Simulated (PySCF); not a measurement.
**[GeF3]− (SMILES [F][Ge-]([F])[F]) at SVWN5/def2-SVP**

What is the vertical ionisation energy of [GeF3]− at SVWN5/def2-SVP? 

The calculation is run with PySCF 2.14.0.

## 1. The system as given

[GeF3]−: 4 atoms, total charge -1, spin state singlet. As SMILES, `[F][Ge-]([F])[F]`. The shape comes from GFN2-xTB, which is rough for such elements, and wasn't checked as a minimum.

Bond lengths: Ge1–F2 2.015 Å, Ge1–F3 2.020 Å, Ge1–F4 2.021 Å. Angles: F2–Ge1–F3 101.7°, F2–Ge1–F4 101.8°, F3–Ge1–F4 102.5°.

## 2. The energy at SVWN5/def2-SVP

run.py

```python
from pyscf import gto, dft

mol = gto.M(
    atom='''
Ge      -0.007690       0.004630       0.667770
F        1.806220      -0.034700      -0.209550
F       -0.868040       1.590930      -0.240550
F       -0.930480      -1.560860      -0.217670
''',
    basis='def2-svp',
    max_memory=1860,
    verbose=4,
    charge=-1,
)

mf = dft.RKS(mol)
mf.xc = 'svwn'
mf.conv_tol = 1e-10
mf.grids.level = 4
mf.kernel()
if not mf.converged:
    mf = mf.newton().run(mf.mo_coeff, mf.mo_occ)

energy = mf.e_tot
print(f'total energy: {energy:.8f} hartree')
```

Started as:

```
$ OMP_NUM_THREADS=1 python run.py
```

Log:

```text
PySCF version 2.14.0

[INPUT] num. atoms = 4
[INPUT] num. electrons = 60
[INPUT] charge = -1
[INPUT] spin (= nelec alpha-beta = 2S) = 0
[INPUT] symmetry False subgroup None
[INPUT] Mole.unit = angstrom
[INPUT] Symbol           X                Y                Z      unit          X                Y                Z       unit  Magmom
[INPUT]  1 Ge    -0.007690000000   0.004630000000   0.667770000000 AA   -0.014531993898   0.008749431957   1.261902414201 Bohr   0.0
[INPUT]  2 F      1.806220000000  -0.034700000000  -0.209550000000 AA    3.413261120712  -0.065573496522  -0.395992109403 Bohr   0.0
[INPUT]  3 F     -0.868040000000   1.590930000000  -0.240550000000 AA   -1.640357865167   3.006421983354  -0.454573619264 Bohr   0.0
[INPUT]  4 F     -0.930480000000  -1.560860000000  -0.217670000000 AA   -1.758352364385  -2.949597918789  -0.411336685534 Bohr   0.0

nuclear repulsion = 267.422101533384
number of shells = 30
number of NR pGTOs = 146
number of NR cGTOs = 74
basis = def2-svp
ecp = {}

******** <class 'pyscf.dft.rks.RKS'> ********
method = RKS
initial guess = minao
damping factor = 0
level_shift factor = 0
DIIS = <class 'pyscf.scf.diis.CDIIS'>
diis_start_cycle = 1
diis_space = 8
diis_damp = 0
SCF conv_tol = 1e-10
SCF conv_tol_grad = None
SCF max_cycles = 50
direct_scf = True
direct_scf_tol = 1e-13
XC library pyscf.dft.libxc version 7.0.0
    S. Lehtola, C. Steigemann, M. J.T. Oliveira, and M. A.L. Marques.,  SoftwareX 7, 1–5 (2018)
XC functionals = svwn
    P. A. M. Dirac.,  Math. Proc. Cambridge Philos. Soc. 26, 376 (1930)
    F. Bloch.,  Z. Phys. 57, 545 (1929)
    S. H. Vosko, L. Wilk, and M. Nusair.,  Can. J. Phys. 58, 1200 (1980)
radial grids:
    Treutler-Ahlrichs [JCP 102, 346 (1995); DOI:10.1063/1.469408] (M4) radial grids

becke partition: Becke, JCP 88, 2547 (1988); DOI:10.1063/1.454033
pruning grids: <function nwchem_prune>
grids dens level: 4
symmetrized grids: False
atomic radii adjust function: <function treutler_atomic_radii_adjust>
small_rho_cutoff = 0
Set gradient conv threshold to 1e-05
Initial guess from minao.
tot grids = 116696
init E= -2370.16435977835
  HOMO = -0.293730475827837  LUMO = -0.0718067658801149  gap/eV = 6.03885
cycle= 1 E= -2370.82054732341  delta_E= -0.656  |g|= 1.34  |ddm|= 1.61
  HOMO = 0.142731818041318  LUMO = 0.220035265084065  gap/eV = 2.10353
cycle= 2 E= -2367.95127076408  delta_E= 2.87  |g|= 4.01  |ddm|= 3.48
  HOMO = -0.00392458358251613  LUMO = 0.186319853105477  gap/eV = 5.17681
cycle= 3 E= -2371.12790666705  delta_E= -3.18  |g|= 0.168  |ddm|= 2.93
  HOMO = -0.0247258856811463  LUMO = 0.162865510380322  gap/eV = 5.10462
cycle= 4 E= -2371.1308911302  delta_E= -0.00298  |g|= 0.155  |ddm|= 0.342
  HOMO = -0.0255403371933833  LUMO = 0.162368900567189  gap/eV = 5.11327
cycle= 5 E= -2371.1347165425  delta_E= -0.00383  |g|= 0.0743  |ddm|= 0.124
  HOMO = -0.0244113938325983  LUMO = 0.164172759375799  gap/eV = 5.13164
cycle= 6 E= -2371.13573702697  delta_E= -0.00102  |g|= 0.0237  |ddm|= 0.064
  HOMO = -0.0235133433000181  LUMO = 0.165262300117557  gap/eV = 5.13685
cycle= 7 E= -2371.13584029766  delta_E= -0.000103  |g|= 0.00519  |ddm|= 0.0204
  HOMO = -0.0238094185330673  LUMO = 0.165080741880669  gap/eV = 5.13996
cycle= 8 E= -2371.1358452885  delta_E= -4.99e-06  |g|= 0.000591  |ddm|= 0.00336
  HOMO = -0.0238066261795753  LUMO = 0.165077129925283  gap/eV = 5.13979
cycle= 9 E= -2371.13584533347  delta_E= -4.5e-08  |g|= 0.000406  |ddm|= 0.000638
  HOMO = -0.0238030913248886  LUMO = 0.165078044906019  gap/eV = 5.13972
cycle= 10 E= -2371.13584536435  delta_E= -3.09e-08  |g|= 6.68e-05  |ddm|= 0.000366
  HOMO = -0.0238026506245093  LUMO = 0.165082069506315  gap/eV = 5.13982
cycle= 11 E= -2371.13584536576  delta_E= -1.42e-09  |g|= 5.18e-06  |ddm|= 9.95e-05
  HOMO = -0.0238025804753255  LUMO = 0.165081939086481  gap/eV = 5.13981
cycle= 12 E= -2371.13584536575  delta_E= 9.55e-12  |g|= 7.22e-07  |ddm|= 4.67e-06
  HOMO = -0.0238026580734241  LUMO = 0.165081884346987  gap/eV = 5.13981
Extra cycle  E= -2371.13584536575  delta_E= 1.82e-12  |g|= 1.74e-06  |ddm|= 2.19e-06
converged SCF energy = -2371.13584536575
total energy: -2371.13584537 hartree
```

Run time: 5.1 s. Hardware: 1 thread of Arm Neoverse V1, shared host; peak memory 0.24 GiB.

## 3. Doublet neutral GeF3 at the same level

job.py

```python
from pyscf import gto, dft

mol = gto.M(
    atom=[
    ('Ge', (-0.007690, 0.004630, 0.667770)),
    ('F', (1.806220, -0.034700, -0.209550)),
    ('F', (-0.868040, 1.590930, -0.240550)),
    ('F', (-0.930480, -1.560860, -0.217670)),
],
    verbose=3,
    basis='def2-svp',
    max_memory=1860,
    spin=1,
)

mf = dft.UKS(mol)
mf.xc = 'svwn'
mf.grids.level = 4
mf.conv_tol = 1e-10
mf.kernel()
if not mf.converged:
    mf = mf.newton().run(mf.mo_coeff, mf.mo_occ)

etot = mf.e_tot
print('E = %.10f Eh' % etot)
```

Started as:

```
$ OMP_NUM_THREADS=1 python job.py
```

Log:

```text
converged SCF energy = -2370.9804734731  <S^2> = 0.75184244  2S+1 = 2.0018416
E = -2370.9804734731 Eh
```

Run time: 9.6 s. Hardware: 1 thread of Arm Neoverse V1, shared host; peak memory 0.25 GiB.

## 4. What came out

Level: SVWN5/def2-SVP.

```
                                                              quantity           value
                                         singlet [GeF3]−: total energy  -2371.13585 Eh
                                          singlet [GeF3]−: HOMO energy        -0.65 eV
                                          singlet [GeF3]−: LUMO energy         4.49 eV
singlet [GeF3]−: HOMO–LUMO gap (to an unbound level, set by the basis)         5.14 eV
                                    doublet neutral GeF3: total energy  -2370.98047 Eh
                                   doublet neutral GeF3: dipole moment          3.16 D
              doublet neutral GeF3: HOMO energy (highest over α and β)        -8.58 eV
               doublet neutral GeF3: LUMO energy (lowest over α and β)        -7.83 eV
                                            doublet neutral GeF3: ⟨S²⟩           0.752
                   vertical detachment energy (to the doublet neutral)        4.228 eV
```

**Reading.** Removing an electron at fixed nuclei costs 4.23 eV (97 kcal/mol). −ε(HOMO) before ionisation, 0.65 eV, is 3.58 eV below this ionisation energy.
